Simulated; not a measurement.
**BH₂I: one molecule under many settings**

Aim: run BH₂I under a spread of inputs, and see what each costs and gives.

Method: the settings change from run to run; program: unnamed code, Gaussian basis.

## (1) The molecule

The geometry comes from an earlier relaxation with PBE0-D4 in a triple-zeta def2 set; it is a stationary point. I takes a core potential in def2 sets; no spin-orbit term is included.

SMILES `BI`, 4 atoms, charge 0, spin multiplicity 1.

Atoms are counted from 1 here; the program's logs count them from 0.

Bond lengths: B1–I2 2.099 Å, B1–H3 1.188 Å, B1–H4 1.188 Å. Angles: I2–B1–H3 117.7°, I2–B1–H4 117.7°, H3–B1–H4 124.5°.

## (2) wPBEh/ANO-RCC-VTZP

Set apart from the defaults: unrestricted orbitals, a point charge of -1.00 e beside it, the search for lower states set to full.

Input file in.yaml:

```yaml
crystal:
  periodic: [false, false, false]
  atoms:
    - {symbol: B, position_ang: [-0.199309, 0.033806, -0.122535]}
    - {symbol: I, position_ang: [1.603091, -0.379509, 0.870489]}
    - {symbol: H, position_ang: [-1.138278, -0.648932, 0.128817]}
    - {symbol: H, position_ang: [-0.210003, 0.934334, -0.897071]}
basis:
  gaussian: {orbitals: ANO-RCC-VTZP, point_charges: [{charge: -1.00, position_ang: [5.383, -0.751, -0.303]}]}
magnetization: {spin_polarized: true, initial_magnetization: 0}
hamiltonian: {xc: {name: wPBEh}}
scf: {lower_state_search: full}
output: {forces: true}
```

On the command line:

```console
> dft run in.yaml --threads 4 --pin off --events-out ev --progress --plain --max-ram 10444MiB
```

What it wrote:

```text
Functional definition: wPBEh
  name "wPBEh"
  cite "Heyd, Scuseria & Ernzerhof, J. Chem. Phys. 118, 8207 (2003) doi:10.1063/1.1564060"
  cite "Krukau, Vydrov, Izmaylov & Scuseria, J. Chem. Phys. 125, 224106 (2006) doi:10.1063/1.2404663"
  cite "Heyd & Scuseria, J. Chem. Phys. 120, 7274 (2004) doi:10.1063/1.1668634"
  cite "Ernzerhof & Perdew, J. Chem. Phys. 109, 3313 (1998) doi:10.1063/1.476928"
  cite "Perdew, Burke & Ernzerhof, Phys. Rev. Lett. 77, 3865 (1996) doi:10.1103/PhysRevLett.77.3865"
  parent pbe
  parameter a = 0.25
  parameter omega = 0.11/bohr
  exchange = wpbe_x - a*pbe_x_sr(omega) + a*exact_x_sr(omega)
  correlation = pbe_c
918 factors; integrals over basis functions are off by at most 1.2e-3 eV
58 factors; integrals over basis functions are off by at most 2.7e-6 eV
mean field evaluation 1: about -194318.4602 eV, gradient 2.6e1 eV
mean field evaluation 2: about -194318.4872 eV, gradient 2.6e1 eV
mean field evaluation 4: about -194322.8203 eV, gradient 5.7e0 eV
mean field evaluation 8: about -194322.9939 eV, gradient 6.4e-1 eV
mean field evaluation 16: about -194322.9945 eV, gradient 4.9e-5 eV
mean field -194322.99450446 eV, -7141.2383311825 hartree, gradient 4.9e-5 eV, S^2 0.000000; 0 other end points of the search recorded, 0 dependent functions left out
the calculation of the forces begins
reference -194322.99455095 eV, -7141.2383328911 hartree; 30, 30 occupied and 96, 96 virtual orbitals, 918 factors
Total energy: -194322.99455095 eV, -7141.2383328911 hartree
Relativity: scalar
Atom 0 at    -0.199309     0.033806    -0.122535 Å, force     0.316688    -0.093962     0.298047 eV/Å
Atom 1 at     1.603091    -0.379509     0.870489 Å, force     0.001039     0.090725    -0.247350 eV/Å
Atom 2 at    -1.138278    -0.648932     0.128817 Å, force    -0.118930    -0.007107    -0.089689 eV/Å
Atom 3 at    -0.210003     0.934334    -0.897071 Å, force    -0.070407     0.019635    -0.034469 eV/Å
Dipole moment:     0.296739    -0.035857    -0.024159 e Å
```

Wall time 8 s (4 threads of Arm Neoverse V1, shared host); peak memory 0.35 GiB.

Largest force 0.445 eV/Å, dipole 1.44 D, ⟨S²⟩ 0.000.

## (3) PBE0/def2-mTZVP

Options: finite nuclei, D4 dispersion, high accuracy.

Input file in.yaml:

```yaml
crystal:
  periodic: [false, false, false]
  atoms:
    - {symbol: B, position_ang: [-0.199309, 0.033806, -0.122535]}
    - {symbol: I, position_ang: [1.603091, -0.379509, 0.870489]}
    - {symbol: H, position_ang: [-1.138278, -0.648932, 0.128817]}
    - {symbol: H, position_ang: [-0.210003, 0.934334, -0.897071]}
basis:
  gaussian: {orbitals: def2-mTZVP, nuclear_model: gaussian}
hamiltonian: {xc: {name: PBE0}, dispersion: d4}
accuracy: high
output: {forces: true}
```

Launched as before.

What it wrote:

```text
Functional definition: PBE0
  name "PBE0"
  cite "Adamo & Barone, J. Chem. Phys. 110, 6158 (1999) doi:10.1063/1.478522"
  cite "Perdew, Burke & Ernzerhof, Phys. Rev. Lett. 77, 3865 (1996) doi:10.1103/PhysRevLett.77.3865"
  parent pbe
  parameter a = 0.25
  parameter kappa = 0.804
  parameter beta = 0.06672455060314922
  exchange = (1 - a)*pbe_x(kappa = kappa, mu = beta*pi^2/3) + a*exact_x
  correlation = pbe_c(beta = beta)
1138 factors; integrals over basis functions are off by at most 3.3e-9 eV
mean field evaluation 1: about -8805.4253 eV, gradient 1.9e1 eV
mean field evaluation 2: about -8804.8368 eV, gradient 2.3e1 eV
mean field evaluation 4: about -8806.7633 eV, gradient 4.3e-1 eV
mean field evaluation 8: about -8806.7604 eV, gradient 2.7e-2 eV
mean field evaluation 16: about -8806.7604 eV, gradient 1.4e-7 eV
mean field -8806.76042275 eV, -323.6424760995 hartree, gradient 2.3e-8 eV, S^2 0.000000; 0 other end points of the search recorded, 0 dependent functions left out
the calculation of the forces begins
reference -8806.76042495 eV, -323.6424761804 hartree; 16, 16 occupied and 45, 45 virtual orbitals, 1138 factors
Total energy: -8806.80439903 eV, -323.6440921980 hartree
Atom 0 at    -0.199309     0.033806    -0.122535 Å, force    -0.114982     0.026426    -0.063257 eV/Å
Atom 1 at     1.603091    -0.379509     0.870489 Å, force     0.072961    -0.016743     0.040179 eV/Å
Atom 2 at    -1.138278    -0.648932     0.128817 Å, force     0.043717     0.033886    -0.013554 eV/Å
Atom 3 at    -0.210003     0.934334    -0.897071 Å, force    -0.001695    -0.043569     0.036633 eV/Å
Dipole moment:    -0.063805     0.014630    -0.035155 e Å
```

It took 1.2 s on 4 threads of Arm Neoverse V1, shared host.

Largest force 0.134 eV/Å, dipole 0.36 D.

## (4) HSE06/def2-TZVPD

This run has D4 dispersion, the search for lower states set to off.

Edit in.yaml of step 3 so:

```diff
@@ -8,5 +8,5 @@
 basis:
-  gaussian: {orbitals: def2-mTZVP, nuclear_model: gaussian}
-hamiltonian: {xc: {name: PBE0}, dispersion: d4}
-accuracy: high
+  gaussian: {orbitals: def2-TZVPD}
+hamiltonian: {xc: {name: HSE06}, dispersion: d4}
+scf: {lower_state_search: off}
 output: {forces: true}
```

The command is unchanged.

What it wrote:

```text
Functional definition: HSE06
  name "HSE06"
  cite "Heyd, Scuseria & Ernzerhof, J. Chem. Phys. 118, 8207 (2003) doi:10.1063/1.1564060"
  cite "Krukau, Vydrov, Izmaylov & Scuseria, J. Chem. Phys. 125, 224106 (2006) doi:10.1063/1.2404663"
  cite "Heyd & Scuseria, J. Chem. Phys. 120, 7274 (2004) doi:10.1063/1.1668634"
  cite "Ernzerhof & Perdew, J. Chem. Phys. 109, 3313 (1998) doi:10.1063/1.476928"
  cite "Perdew, Burke & Ernzerhof, Phys. Rev. Lett. 77, 3865 (1996) doi:10.1103/PhysRevLett.77.3865"
  parent pbe
  parameter a = 0.25
  parameter omega = 0.11/bohr
  # The whole range is PBE's own exchange, as in plane waves. The composition of these papers is wPBEh.
  exchange = pbe_x - a*pbe_x_sr(omega) + a*exact_x_sr(omega)
  correlation = pbe_c
these checks for a lower state are left out or cut short: stability, starts, cluster_reference, orbital_swaps, neighbouring_geometries, increment
726 factors; their error is unknown
87 factors; integrals over basis functions are off by at most 2.5e-5 eV
mean field evaluation 1: about -8806.6201 eV, gradient 2.7e1 eV
mean field evaluation 2: about -8804.3083 eV, gradient 4.1e1 eV
mean field evaluation 4: about -8809.0363 eV, gradient 1.5e0 eV
mean field evaluation 8: about -8809.2791 eV, gradient 8.4e-2 eV
mean field evaluation 16: about -8809.2791 eV, gradient 4.1e-5 eV
mean field -8809.27913770 eV, -323.7350371665 hartree, gradient 2.4e-6 eV, S^2 0.000000; 0 other end points of the search recorded, 0 dependent functions left out
the calculation of the forces begins
reference -8809.27917604 eV, -323.7350385755 hartree; 16, 16 occupied and 98, 98 virtual orbitals, 726 factors
Total energy: -8809.32056728 eV, -323.7365596757 hartree
Atom 0 at    -0.199309     0.033806    -0.122535 Å, force    -0.006896     0.001639    -0.003710 eV/Å
Atom 1 at     1.603091    -0.379509     0.870489 Å, force     0.004455    -0.001034     0.002436 eV/Å
Atom 2 at    -1.138278    -0.648932     0.128817 Å, force     0.000082    -0.002245     0.001896 eV/Å
Atom 3 at    -0.210003     0.934334    -0.897071 Å, force     0.002360     0.001639    -0.000621 eV/Å
Dipole moment:    -0.069794     0.016004    -0.038455 e Å
Checks for a lower state left out: stability, starts, cluster_reference, orbital_swaps, neighbouring_geometries, increment
```

Run time: 0.8 s. Hardware: 4 threads of Arm Neoverse V1, shared host.

Largest force 0.008 eV/Å, dipole 0.39 D.

## (5) B3LYP5/def2-SVP

Edit in.yaml of step 4 so:

```diff
@@ -8,5 +8,3 @@
 basis:
-  gaussian: {orbitals: def2-TZVPD}
-hamiltonian: {xc: {name: HSE06}, dispersion: d4}
-scf: {lower_state_search: off}
-output: {forces: true}
+  gaussian: {orbitals: def2-SVP}
+hamiltonian: {xc: {name: B3LYP5}}
```

Launched as before.

What it wrote:

```text
Functional definition: B3LYP5
  name "B3LYP5"
  cite "Stephens, Devlin, Chabalowski & Frisch, J. Phys. Chem. 98, 11623 (1994) doi:10.1021/j100096a001"
  cite "Becke, Phys. Rev. A 38, 3098 (1988) doi:10.1103/PhysRevA.38.3098"
  cite "Lee, Yang & Parr, Phys. Rev. B 37, 785 (1988) doi:10.1103/PhysRevB.37.785"
  cite "Vosko, Wilk & Nusair, Can. J. Phys. 58, 1200 (1980) doi:10.1139/p80-159"
  parameter a0 = 0.2
  parameter ax = 0.72
  parameter ac = 0.81
  exchange = (1 - a0 - ax)*slater_x + ax*b88_x + a0*exact_x
  correlation = (1 - ac)*vwn5_c + ac*lyp_c
582 factors; integrals over basis functions are off by at most 8.6e-4 eV
mean field evaluation 1: about -8807.3139 eV, gradient 1.8e1 eV
mean field evaluation 2: about -8806.6531 eV, gradient 2.2e1 eV
mean field evaluation 4: about -8808.5693 eV, gradient 3.3e-1 eV
mean field evaluation 8: about -8808.5679 eV, gradient 1.6e-2 eV
mean field -8808.56792040 eV, -323.7089004129 hartree, gradient 1.9e-5 eV, S^2 0.000000; 0 other end points of the search recorded, 0 dependent functions left out
reference -8808.56810886 eV, -323.7089073389 hartree; 16, 16 occupied and 34, 34 virtual orbitals, 582 factors
Total energy: -8808.56810886 eV, -323.7089073389 hartree
```

Wall time 0.4 s (4 threads of Arm Neoverse V1, shared host).

## (6) HSE06/def2-TZVPD

This run has atoms shaken by 0.08 Å, D3(BJ) dispersion, the search for lower states set to full.

Input file in.yaml:

```yaml
crystal:
  periodic: [false, false, false]
  atoms:
    - {symbol: B, position_ang: [-0.307919, -0.019590, -0.090810]}
    - {symbol: I, position_ang: [1.556159, -0.410020, 0.847928]}
    - {symbol: H, position_ang: [-1.382695, -0.633839, 0.141366]}
    - {symbol: H, position_ang: [-0.149664, 0.848117, -0.845888]}
basis:
  gaussian: {orbitals: def2-TZVPD}
hamiltonian: {xc: {name: HSE06}, dispersion: d3bj}
scf: {lower_state_search: full}
```

The command is unchanged.

What it wrote:

```text
Functional definition: HSE06
  name "HSE06"
  cite "Heyd, Scuseria & Ernzerhof, J. Chem. Phys. 118, 8207 (2003) doi:10.1063/1.1564060"
  cite "Krukau, Vydrov, Izmaylov & Scuseria, J. Chem. Phys. 125, 224106 (2006) doi:10.1063/1.2404663"
  cite "Heyd & Scuseria, J. Chem. Phys. 120, 7274 (2004) doi:10.1063/1.1668634"
  cite "Ernzerhof & Perdew, J. Chem. Phys. 109, 3313 (1998) doi:10.1063/1.476928"
  cite "Perdew, Burke & Ernzerhof, Phys. Rev. Lett. 77, 3865 (1996) doi:10.1103/PhysRevLett.77.3865"
  parent pbe
  parameter a = 0.25
  parameter omega = 0.11/bohr
  # The whole range is PBE's own exchange, as in plane waves. The composition of these papers is wPBEh.
  exchange = pbe_x - a*pbe_x_sr(omega) + a*exact_x_sr(omega)
  correlation = pbe_c
726 factors; their error is unknown
86 factors; integrals over basis functions are off by at most 3.2e-5 eV
mean field evaluation 1: about -8806.7927 eV, gradient 2.5e1 eV
mean field evaluation 2: about -8804.6819 eV, gradient 3.8e1 eV
mean field evaluation 4: about -8808.9029 eV, gradient 1.4e0 eV
mean field evaluation 8: about -8809.1451 eV, gradient 9.8e-2 eV
mean field evaluation 16: about -8807.0255 eV, gradient 2.5e1 eV
mean field -8809.14508336 eV, -323.7301107604 hartree, gradient 2.2e-5 eV, S^2 0.000000; 0 other end points of the search recorded, 0 dependent functions left out
reference -8809.14512197 eV, -323.7301121794 hartree; 16, 16 occupied and 98, 98 virtual orbitals, 726 factors
Total energy: -8809.18714385 eV, -323.7316564551 hartree
```

It took 0.9 s on 4 threads of Arm Neoverse V1, shared host.

(Part 1 of 2 ends here.)
